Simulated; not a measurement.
# GeHO (quartet): PBE, r2SCAN, PBE0, B3LYP, wB97M-V, B2PLYP over vertical spin and charge gaps, cc-pVTZ, part 2 of 3

Gaussian basis; cc-pVTZ, all electrons in the functionals, frozen cores in the correlation of double hybrids and RPA.

### 17 B3LYP, charge 0, quartet

in.yaml

```yaml
crystal:
  periodic: [false, false, false]
  atoms:
    - {symbol: Ge, position_ang: [0.000000, -0.037540, 0.321995]}
    - {symbol: O, position_ang: [0.000000, 0.086176, -1.528961]}
    - {symbol: H, position_ang: [0.000000, 1.337542, 1.064259]}
basis:
  gaussian: {orbitals: cc-pVTZ}
magnetization: {spin_polarized: true, initial_magnetization: 3}
hamiltonian: {xc: {name: B3LYP}}
```

Command:

```bash
dft run in.yaml --threads 1 --pin off --events-out ev --progress --plain --max-ram 4096MiB --backend cpu
```

Log (excerpt; [...] marks lines left out):

```text
Functional definition: B3LYP
  name "B3LYP"
  cite "Stephens, Devlin, Chabalowski & Frisch, J. Phys. Chem. 98, 11623 (1994) doi:10.1021/j100096a001"
  cite "Becke, Phys. Rev. A 38, 3098 (1988) doi:10.1103/PhysRevA.38.3098"
  cite "Lee, Yang & Parr, Phys. Rev. B 37, 785 (1988) doi:10.1103/PhysRevB.37.785"
  cite "Vosko, Wilk & Nusair, Can. J. Phys. 58, 1200 (1980) doi:10.1139/p80-159"
[...]
641 factors; their error is unknown
[...]
mean field -58579.94597510 eV, -2152.7733076715 hartree, gradient 3.9e-6 eV, S^2 3.757422; 2 other end points of the search recorded, 0 dependent functions left out
reference -58579.94616075 eV, -2152.7733144941 hartree; 22, 19 occupied and 65, 68 virtual orbitals, 641 factors
Total energy: -58579.94616075 eV, -2152.7733144941 hartree
```

Run time: 8.5 s. Hardware: 1 thread of AMD EPYC 7R13, shared host.

From the report: ⟨S²⟩ of the determinant 3.757 (pure quartet: 3.75).

### 18 B3LYP, charge 0, doublet

Edit in.yaml of step 17 so:

```diff
@@ -8,3 +8,3 @@
   gaussian: {orbitals: cc-pVTZ}
-magnetization: {spin_polarized: true, initial_magnetization: 3}
+magnetization: {spin_polarized: true, initial_magnetization: 1}
 hamiltonian: {xc: {name: B3LYP}}
```

Launched as before.

Log (excerpt; [...] marks lines left out):

```text
Functional definition: B3LYP
  name "B3LYP"
  cite "Stephens, Devlin, Chabalowski & Frisch, J. Phys. Chem. 98, 11623 (1994) doi:10.1021/j100096a001"
  cite "Becke, Phys. Rev. A 38, 3098 (1988) doi:10.1103/PhysRevA.38.3098"
  cite "Lee, Yang & Parr, Phys. Rev. B 37, 785 (1988) doi:10.1103/PhysRevB.37.785"
  cite "Vosko, Wilk & Nusair, Can. J. Phys. 58, 1200 (1980) doi:10.1139/p80-159"
[...]
641 factors; their error is unknown
[...]
mean field -58582.45207912 eV, -2152.8654052956 hartree, gradient 4.3e-5 eV, S^2 0.764436; 3 other end points of the search recorded, 0 dependent functions left out
reference -58582.45225655 eV, -2152.8654118158 hartree; 21, 20 occupied and 66, 67 virtual orbitals, 641 factors
Total energy: -58582.45225655 eV, -2152.8654118158 hartree
```

Wall time 3 s (1 thread of AMD EPYC 7R13, shared host).

From the report: ⟨S²⟩ of the determinant 0.764 (pure doublet: 0.75).

From charge 0, quartet: -241.8 kJ/mol.

### 19 B3LYP, charge 0, sextet

Edit in.yaml of step 18 so:

```diff
@@ -8,3 +8,3 @@
   gaussian: {orbitals: cc-pVTZ}
-magnetization: {spin_polarized: true, initial_magnetization: 1}
+magnetization: {spin_polarized: true, initial_magnetization: 5}
 hamiltonian: {xc: {name: B3LYP}}
```

Launched as before.

Log (excerpt; [...] marks lines left out):

```text
Functional definition: B3LYP
  name "B3LYP"
  cite "Stephens, Devlin, Chabalowski & Frisch, J. Phys. Chem. 98, 11623 (1994) doi:10.1021/j100096a001"
  cite "Becke, Phys. Rev. A 38, 3098 (1988) doi:10.1103/PhysRevA.38.3098"
  cite "Lee, Yang & Parr, Phys. Rev. B 37, 785 (1988) doi:10.1103/PhysRevB.37.785"
  cite "Vosko, Wilk & Nusair, Can. J. Phys. 58, 1200 (1980) doi:10.1139/p80-159"
[...]
641 factors; their error is unknown
[...]
mean field -58573.18192057 eV, -2152.5247332523 hartree, gradient 2.5e-5 eV, S^2 8.756687; 3 other end points of the search recorded, 0 dependent functions left out
reference -58573.18211102 eV, -2152.5247402512 hartree; 23, 18 occupied and 64, 69 virtual orbitals, 641 factors
Total energy: -58573.18211102 eV, -2152.5247402512 hartree
```

Wall time 3.4 s (1 thread of AMD EPYC 7R13, shared host).

From the report: ⟨S²⟩ of the determinant 8.757 (pure sextet: 8.75).

From charge 0, quartet: +652.6 kJ/mol.

### 20 B3LYP, charge 1, triplet

Edit in.yaml of step 19 so:

```diff
@@ -8,3 +8,4 @@
   gaussian: {orbitals: cc-pVTZ}
-magnetization: {spin_polarized: true, initial_magnetization: 5}
+total_charge: 1
+magnetization: {spin_polarized: true, initial_magnetization: 2}
 hamiltonian: {xc: {name: B3LYP}}
```

Same command.

Log (excerpt; [...] marks lines left out):

```text
Functional definition: B3LYP
  name "B3LYP"
  cite "Stephens, Devlin, Chabalowski & Frisch, J. Phys. Chem. 98, 11623 (1994) doi:10.1021/j100096a001"
  cite "Becke, Phys. Rev. A 38, 3098 (1988) doi:10.1103/PhysRevA.38.3098"
  cite "Lee, Yang & Parr, Phys. Rev. B 37, 785 (1988) doi:10.1103/PhysRevB.37.785"
  cite "Vosko, Wilk & Nusair, Can. J. Phys. 58, 1200 (1980) doi:10.1139/p80-159"
[...]
641 factors; their error is unknown
[...]
mean field -58572.24673144 eV, -2152.4903656857 hartree, gradient 9.1e-6 eV, S^2 2.011660; 1 other end points of the search recorded, 0 dependent functions left out
reference -58572.24691699 eV, -2152.4903725045 hartree; 21, 19 occupied and 66, 68 virtual orbitals, 641 factors
Total energy: -58572.24691699 eV, -2152.4903725045 hartree
```

It took 4.9 s on 1 thread of AMD EPYC 7R13, shared host; peak memory 0.26 GiB.

From the report: ⟨S²⟩ of the determinant 2.012 (pure triplet: 2.00).

From charge 0, quartet: +742.9 kJ/mol.

### 21 B3LYP, charge 1, quintet

Edit in.yaml of step 20 so:

```diff
@@ -9,3 +9,3 @@
 total_charge: 1
-magnetization: {spin_polarized: true, initial_magnetization: 2}
+magnetization: {spin_polarized: true, initial_magnetization: 4}
 hamiltonian: {xc: {name: B3LYP}}
```

Launched as before.

Log (excerpt; [...] marks lines left out):

```text
Functional definition: B3LYP
  name "B3LYP"
  cite "Stephens, Devlin, Chabalowski & Frisch, J. Phys. Chem. 98, 11623 (1994) doi:10.1021/j100096a001"
  cite "Becke, Phys. Rev. A 38, 3098 (1988) doi:10.1103/PhysRevA.38.3098"
  cite "Lee, Yang & Parr, Phys. Rev. B 37, 785 (1988) doi:10.1103/PhysRevB.37.785"
  cite "Vosko, Wilk & Nusair, Can. J. Phys. 58, 1200 (1980) doi:10.1139/p80-159"
[...]
641 factors; their error is unknown
[...]
mean field -58567.93559217 eV, -2152.3319342398 hartree, gradient 9.5e-6 eV, S^2 6.008724; 3 other end points of the search recorded, 0 dependent functions left out
reference -58567.93577977 eV, -2152.3319411340 hartree; 22, 18 occupied and 65, 69 virtual orbitals, 641 factors
Total energy: -58567.93577977 eV, -2152.3319411340 hartree
```

Wall time 3.8 s (1 thread of AMD EPYC 7R13, shared host).

From the report: ⟨S²⟩ of the determinant 6.009 (pure quintet: 6.00).

From charge 0, quartet: +1158.8 kJ/mol.

### 22 wB97M-V, charge 0, quartet

Edit in.yaml of step 21 so:

```diff
@@ -8,4 +8,4 @@
   gaussian: {orbitals: cc-pVTZ}
-total_charge: 1
-magnetization: {spin_polarized: true, initial_magnetization: 4}
-hamiltonian: {xc: {name: B3LYP}}
+magnetization: {spin_polarized: true, initial_magnetization: 3}
+hamiltonian: {xc: {name: wB97M-V}}
+output: {orbitals: {seedname: orbitals}}
```

Same command.

Log (excerpt; [...] marks lines left out):

```text
Functional definition: wB97M-V
  name "wB97M-V"
  cite "Mardirossian & Head-Gordon, J. Chem. Phys. 144, 214110 (2016) doi:10.1063/1.4952647"
  cite "Becke, J. Chem. Phys. 107, 8554 (1997) doi:10.1063/1.475007"
  cite "Vydrov & Van Voorhis, J. Chem. Phys. 133, 244103 (2010) doi:10.1063/1.3521275"
  # Of w^i u^j: cxij and so on, Table III.
[...]
  gx(w, u) = 1 - cx + cx01*u + cx10*w
[...]
      + integral(e_c_pw_mod_opposite_spin*gos(b97_w_opposite, b97_u_opposite)) + vv10(b, c)
634 factors; their error is unknown
119 factors; integrals over basis functions are off by at most 2.8e-5 eV
[...]
mean field -58574.82668852 eV, -2152.5851773596 hartree, gradient 1.4e-6 eV, S^2 3.758321; 2 other end points of the search recorded, 0 dependent functions left out
reference -58574.82672157 eV, -2152.5851785743 hartree; 22, 19 occupied and 65, 68 virtual orbitals, 634 factors
Total energy: -58574.82672157 eV, -2152.5851785743 hartree
```

Run time: 29 s. Hardware: 1 thread of AMD EPYC 7R13, shared host; peak memory 0.33 GiB.

From the report: ⟨S²⟩ of the determinant 3.758 (pure quartet: 3.75).

### 23 wB97M-V, charge 0, doublet

Edit in.yaml of step 22 so:

```diff
@@ -8,3 +8,3 @@
   gaussian: {orbitals: cc-pVTZ}
-magnetization: {spin_polarized: true, initial_magnetization: 3}
+magnetization: {spin_polarized: true, initial_magnetization: 1}
 hamiltonian: {xc: {name: wB97M-V}}
```

Same command.

Log (excerpt; [...] marks lines left out):

```text
Functional definition: wB97M-V
  name "wB97M-V"
  cite "Mardirossian & Head-Gordon, J. Chem. Phys. 144, 214110 (2016) doi:10.1063/1.4952647"
  cite "Becke, J. Chem. Phys. 107, 8554 (1997) doi:10.1063/1.475007"
  cite "Vydrov & Van Voorhis, J. Chem. Phys. 133, 244103 (2010) doi:10.1063/1.3521275"
  # Of w^i u^j: cxij and so on, Table III.
[...]
  gx(w, u) = 1 - cx + cx01*u + cx10*w
[...]
      + integral(e_c_pw_mod_opposite_spin*gos(b97_w_opposite, b97_u_opposite)) + vv10(b, c)
634 factors; their error is unknown
119 factors; integrals over basis functions are off by at most 2.8e-5 eV
[...]
mean field -58577.15808650 eV, -2152.6708546549 hartree, gradient 5.0e-5 eV, S^2 0.768256; 3 other end points of the search recorded, 0 dependent functions left out
reference -58577.15812097 eV, -2152.6708559217 hartree; 21, 20 occupied and 66, 67 virtual orbitals, 634 factors
Total energy: -58577.15812097 eV, -2152.6708559217 hartree
```

Run time: 19 s. Hardware: 1 thread of AMD EPYC 7R13, shared host; peak memory 0.35 GiB.

From the report: ⟨S²⟩ of the determinant 0.768 (pure doublet: 0.75).

From charge 0, quartet: -224.9 kJ/mol.

### 24 wB97M-V, charge 0, sextet

Edit in.yaml of step 23 so:

```diff
@@ -8,4 +8,4 @@
   gaussian: {orbitals: cc-pVTZ}
-magnetization: {spin_polarized: true, initial_magnetization: 1}
+magnetization: {spin_polarized: true, initial_magnetization: 5}
 hamiltonian: {xc: {name: wB97M-V}}
-output: {orbitals: {seedname: orbitals}}
+output: {forces: true, orbitals: {seedname: orbitals}}
```

Same command.

Log:

```text
Functional definition: wB97M-V
  name "wB97M-V"
  cite "Mardirossian & Head-Gordon, J. Chem. Phys. 144, 214110 (2016) doi:10.1063/1.4952647"
  cite "Becke, J. Chem. Phys. 107, 8554 (1997) doi:10.1063/1.475007"
  cite "Vydrov & Van Voorhis, J. Chem. Phys. 133, 244103 (2010) doi:10.1063/1.3521275"
  # Of w^i u^j: cxij and so on, Table III.
  parameter omega = 0.3/bohr
  parameter cx = 0.15
  parameter cx01 = 1.007
  parameter cx10 = 0.259
  parameter css00 = 0.443
  parameter css04 = -1.437
  parameter css10 = -4.535
  parameter css20 = -3.390
  parameter css43 = 4.278
  parameter cos00 = 1.000
  parameter cos10 = 1.358
  parameter cos20 = 2.924
  parameter cos21 = -8.812
  parameter cos60 = -1.390
  parameter cos61 = 9.142
  parameter b = 6.0
  parameter c = 0.01
  gx(w, u) = 1 - cx + cx01*u + cx10*w
  gss(w, u) = css00 + css04*u^4 + css10*w + css20*w^2 + css43*w^4*u^3
  gos(w, u) = cos00 + cos10*w + (cos20 + cos21*u)*w^2 + (cos60 + cos61*u)*w^6
  exchange = spin_sum(e_x_unif_sr(omega)*gx(b97_w, b97_u_x)) + cx*exact_x_sr(omega) + exact_x_lr(omega)
  correlation = spin_sum(e_c_pw_mod_same_spin*gss(b97_w, b97_u_same))
      + integral(e_c_pw_mod_opposite_spin*gos(b97_w_opposite, b97_u_opposite)) + vv10(b, c)
634 factors; their error is unknown
119 factors; integrals over basis functions are off by at most 2.8e-5 eV
mean field evaluation 1: about -58566.8469 eV, gradient 1.2e1 eV
mean field evaluation 2: about -58567.6371 eV, gradient 9.4e0 eV
mean field evaluation 4: about -58568.0163 eV, gradient 6.2e-1 eV
mean field evaluation 8: about -58568.1455 eV, gradient 4.7e-2 eV
mean field evaluation 16: about -58568.1459 eV, gradient 1.8e-3 eV
mean field evaluation 32: about -58567.9941 eV, gradient 1.9e0 eV
mean field -58568.14588966 eV, -2152.3396625298 hartree, gradient 2.8e-5 eV, S^2 8.756054; 3 other end points of the search recorded, 0 dependent functions left out
the calculation of the forces begins
reference -58568.14592254 eV, -2152.3396637381 hartree; 23, 18 occupied and 64, 69 virtual orbitals, 634 factors
Total energy: -58568.14592254 eV, -2152.3396637381 hartree
Atom 0 at     0.000000    -0.037540     0.321995 Å, force     0.000000     0.318850     7.636366 eV/Å
Atom 1 at     0.000000     0.086176    -1.528961 Å, force    -0.000000     0.014814    -8.171499 eV/Å
Atom 2 at     0.000000     1.337542     1.064259 Å, force    -0.000000    -0.333664     0.535133 eV/Å
Dipole moment:    -0.000000    -0.078709    -0.531330 e Å
```

It took 20 s on 1 thread of AMD EPYC 7R13, shared host; peak memory 0.36 GiB.

From the report: ⟨S²⟩ of the determinant 8.756 (pure sextet: 8.75).

From charge 0, quartet: +644.6 kJ/mol.

### 25 wB97M-V, charge 1, triplet

Edit in.yaml of step 24 so:

```diff
@@ -8,3 +8,4 @@
   gaussian: {orbitals: cc-pVTZ}
-magnetization: {spin_polarized: true, initial_magnetization: 5}
+total_charge: 1
+magnetization: {spin_polarized: true, initial_magnetization: 2}
 hamiltonian: {xc: {name: wB97M-V}}
```

Same command.

Log:

```text
Functional definition: wB97M-V
  name "wB97M-V"
  cite "Mardirossian & Head-Gordon, J. Chem. Phys. 144, 214110 (2016) doi:10.1063/1.4952647"
  cite "Becke, J. Chem. Phys. 107, 8554 (1997) doi:10.1063/1.475007"
  cite "Vydrov & Van Voorhis, J. Chem. Phys. 133, 244103 (2010) doi:10.1063/1.3521275"
  # Of w^i u^j: cxij and so on, Table III.
  parameter omega = 0.3/bohr
  parameter cx = 0.15
  parameter cx01 = 1.007
  parameter cx10 = 0.259
  parameter css00 = 0.443
  parameter css04 = -1.437
  parameter css10 = -4.535
  parameter css20 = -3.390
  parameter css43 = 4.278
  parameter cos00 = 1.000
  parameter cos10 = 1.358
  parameter cos20 = 2.924
  parameter cos21 = -8.812
  parameter cos60 = -1.390
  parameter cos61 = 9.142
  parameter b = 6.0
  parameter c = 0.01
  gx(w, u) = 1 - cx + cx01*u + cx10*w
  gss(w, u) = css00 + css04*u^4 + css10*w + css20*w^2 + css43*w^4*u^3
  gos(w, u) = cos00 + cos10*w + (cos20 + cos21*u)*w^2 + (cos60 + cos61*u)*w^6
  exchange = spin_sum(e_x_unif_sr(omega)*gx(b97_w, b97_u_x)) + cx*exact_x_sr(omega) + exact_x_lr(omega)
  correlation = spin_sum(e_c_pw_mod_same_spin*gss(b97_w, b97_u_same))
      + integral(e_c_pw_mod_opposite_spin*gos(b97_w_opposite, b97_u_opposite)) + vv10(b, c)
634 factors; their error is unknown
119 factors; integrals over basis functions are off by at most 2.8e-5 eV
mean field evaluation 1: about -58540.3277 eV, gradient 7.7e1 eV
mean field evaluation 2: about -58363.4331 eV, gradient 1.5e2 eV
mean field evaluation 4: about -58565.4947 eV, gradient 5.4e0 eV
mean field evaluation 8: about -58566.7561 eV, gradient 1.6e0 eV
mean field evaluation 16: about -58567.2013 eV, gradient 4.3e-2 eV
mean field evaluation 32: about -58567.0721 eV, gradient 4.7e0 eV
mean field -58567.20135208 eV, -2152.3049514142 hartree, gradient 5.4e-6 eV, S^2 2.013778; 1 other end points of the search recorded, 0 dependent functions left out
the calculation of the forces begins
reference -58567.20138702 eV, -2152.3049526981 hartree; 21, 19 occupied and 66, 68 virtual orbitals, 634 factors
Total energy: -58567.20138702 eV, -2152.3049526981 hartree
Atom 0 at     0.000000    -0.037540     0.321995 Å, force     0.000000    -0.067941    -1.840598 eV/Å
Atom 1 at     0.000000     0.086176    -1.528961 Å, force    -0.000000    -0.058718     1.860584 eV/Å
Atom 2 at     0.000000     1.337542     1.064259 Å, force    -0.000000     0.126659    -0.019986 eV/Å
Dipole moment:    -0.000000     0.032330     0.573917 e Å
```

Wall time 19 s (1 thread of AMD EPYC 7R13, shared host); peak memory 0.35 GiB.

From the report: ⟨S²⟩ of the determinant 2.014 (pure triplet: 2.00).

From charge 0, quartet: +735.7 kJ/mol.

### 26 wB97M-V, charge 1, quintet

Edit in.yaml of step 25 so:

```diff
@@ -9,3 +9,3 @@
 total_charge: 1
-magnetization: {spin_polarized: true, initial_magnetization: 2}
+magnetization: {spin_polarized: true, initial_magnetization: 4}
 hamiltonian: {xc: {name: wB97M-V}}
```

Launched as before.

Log:

```text
Functional definition: wB97M-V
  name "wB97M-V"
  cite "Mardirossian & Head-Gordon, J. Chem. Phys. 144, 214110 (2016) doi:10.1063/1.4952647"
  cite "Becke, J. Chem. Phys. 107, 8554 (1997) doi:10.1063/1.475007"
  cite "Vydrov & Van Voorhis, J. Chem. Phys. 133, 244103 (2010) doi:10.1063/1.3521275"
  # Of w^i u^j: cxij and so on, Table III.
  parameter omega = 0.3/bohr
  parameter cx = 0.15
  parameter cx01 = 1.007
  parameter cx10 = 0.259
  parameter css00 = 0.443
  parameter css04 = -1.437
  parameter css10 = -4.535
  parameter css20 = -3.390
  parameter css43 = 4.278
  parameter cos00 = 1.000
  parameter cos10 = 1.358
  parameter cos20 = 2.924
  parameter cos21 = -8.812
  parameter cos60 = -1.390
  parameter cos61 = 9.142
  parameter b = 6.0
  parameter c = 0.01
  gx(w, u) = 1 - cx + cx01*u + cx10*w
  gss(w, u) = css00 + css04*u^4 + css10*w + css20*w^2 + css43*w^4*u^3
  gos(w, u) = cos00 + cos10*w + (cos20 + cos21*u)*w^2 + (cos60 + cos61*u)*w^6
  exchange = spin_sum(e_x_unif_sr(omega)*gx(b97_w, b97_u_x)) + cx*exact_x_sr(omega) + exact_x_lr(omega)
  correlation = spin_sum(e_c_pw_mod_same_spin*gss(b97_w, b97_u_same))
      + integral(e_c_pw_mod_opposite_spin*gos(b97_w_opposite, b97_u_opposite)) + vv10(b, c)
634 factors; their error is unknown
119 factors; integrals over basis functions are off by at most 2.8e-5 eV
mean field evaluation 1: about -58555.2630 eV, gradient 4.1e1 eV
mean field evaluation 2: about -58545.7370 eV, gradient 6.1e1 eV
mean field evaluation 4: about -58562.3690 eV, gradient 2.6e0 eV
mean field evaluation 8: about -58562.6819 eV, gradient 9.1e-1 eV
mean field evaluation 16: about -58562.9000 eV, gradient 1.1e-1 eV
mean field evaluation 32: about -58563.0030 eV, gradient 1.7e0 eV
mean field -58563.02158529 eV, -2152.1513478175 hartree, gradient 3.1e-5 eV, S^2 6.008245; 4 other end points of the search recorded, 0 dependent functions left out
the calculation of the forces begins
reference -58563.02161931 eV, -2152.1513490677 hartree; 22, 18 occupied and 65, 69 virtual orbitals, 634 factors
Total energy: -58563.02161931 eV, -2152.1513490677 hartree
Atom 0 at     0.000000    -0.037540     0.321995 Å, force     0.000000    -0.720695     4.993990 eV/Å
Atom 1 at     0.000000     0.086176    -1.528961 Å, force    -0.000000     0.603174    -4.665235 eV/Å
Atom 2 at     0.000000     1.337542     1.064259 Å, force    -0.000000     0.117521    -0.328755 eV/Å
Dipole moment:    -0.000000     0.080307    -0.256640 e Å
```

Wall time 20 s (1 thread of AMD EPYC 7R13, shared host); peak memory 0.35 GiB.

From the report: ⟨S²⟩ of the determinant 6.008 (pure quintet: 6.00).

From charge 0, quartet: +1139.0 kJ/mol.

### 27 B2PLYP, charge 0, quartet

in.yaml

```yaml
crystal:
  periodic: [false, false, false]
  atoms:
    - {symbol: Ge, position_ang: [0.000000, -0.037540, 0.321995]}
    - {symbol: O, position_ang: [0.000000, 0.086176, -1.528961]}
    - {symbol: H, position_ang: [0.000000, 1.337542, 1.064259]}
basis:
  gaussian: {orbitals: cc-pVTZ}
magnetization: {spin_polarized: true, initial_magnetization: 3}
hamiltonian: {xc: {name: B2PLYP}}
correlation: {electrons: outside_noble_gas}
```

The command is unchanged.

Log (excerpt; [...] marks lines left out):

```text
Functional definition: B2PLYP
  name "B2PLYP"
  cite "Grimme, J. Chem. Phys. 124, 034108 (2006) doi:10.1063/1.2148954"
  cite "Becke, Phys. Rev. A 38, 3098 (1988) doi:10.1103/PhysRevA.38.3098"
  cite "Lee, Yang & Parr, Phys. Rev. B 37, 785 (1988) doi:10.1103/PhysRevB.37.785"
[...]
542 factors; integrals over basis functions are off by at most 1.2e-3 eV
[...]
mean field -58563.73742972 eV, -2152.1776546151 hartree, gradient 1.3e-6 eV, S^2 3.763860; 4 other end points of the search recorded, 0 dependent functions left out
15 core orbitals not correlated: weight in the atoms' cores, before any rotation towards them, 0.991 or more for the frozen orbitals, at most 0.009 for the correlated occupied ones
reference -58563.73754722 eV, -2152.1776589334 hartree; 7, 4 occupied and 65, 68 virtual orbitals, 542 factors
second order -8.80257460 eV of doubles, -0.00000000 eV of singles
Total energy: -58566.11424237 eV, -2152.2650008689 hartree
```

It took 13 s on 1 thread of AMD EPYC 7R13, shared host.

From the report: ⟨S²⟩ of the determinant 3.764 (pure quartet: 3.75).

### 28 B2PLYP, charge 0, doublet

Edit in.yaml of step 27 so:

```diff
@@ -8,3 +8,3 @@
   gaussian: {orbitals: cc-pVTZ}
-magnetization: {spin_polarized: true, initial_magnetization: 3}
+magnetization: {spin_polarized: true, initial_magnetization: 1}
 hamiltonian: {xc: {name: B2PLYP}}
```

Launched as before.

Log (excerpt; [...] marks lines left out):

```text
Functional definition: B2PLYP
  name "B2PLYP"
  cite "Grimme, J. Chem. Phys. 124, 034108 (2006) doi:10.1063/1.2148954"
  cite "Becke, Phys. Rev. A 38, 3098 (1988) doi:10.1103/PhysRevA.38.3098"
  cite "Lee, Yang & Parr, Phys. Rev. B 37, 785 (1988) doi:10.1103/PhysRevB.37.785"
[...]
542 factors; integrals over basis functions are off by at most 1.2e-3 eV
[...]
mean field -58565.62128879 eV, -2152.2468851590 hartree, gradient 3.3e-6 eV, S^2 0.772043; 7 other end points of the search recorded, 0 dependent functions left out
15 core orbitals not correlated: weight in the atoms' cores, before any rotation towards them, 0.996 or more for the frozen orbitals, at most 0.007 for the correlated occupied ones
reference -58565.62140223 eV, -2152.2468893278 hartree; 6, 5 occupied and 66, 67 virtual orbitals, 542 factors
second order -10.49722674 eV of doubles, -0.00000000 eV of singles
Total energy: -58568.45565344 eV, -2152.3510461390 hartree
```

It took 8.5 s on 1 thread of AMD EPYC 7R13, shared host; peak memory 0.25 GiB.

From the report: ⟨S²⟩ of the determinant 0.772 (pure doublet: 0.75).

From charge 0, quartet: -225.9 kJ/mol.

[end of part 2 of 3]
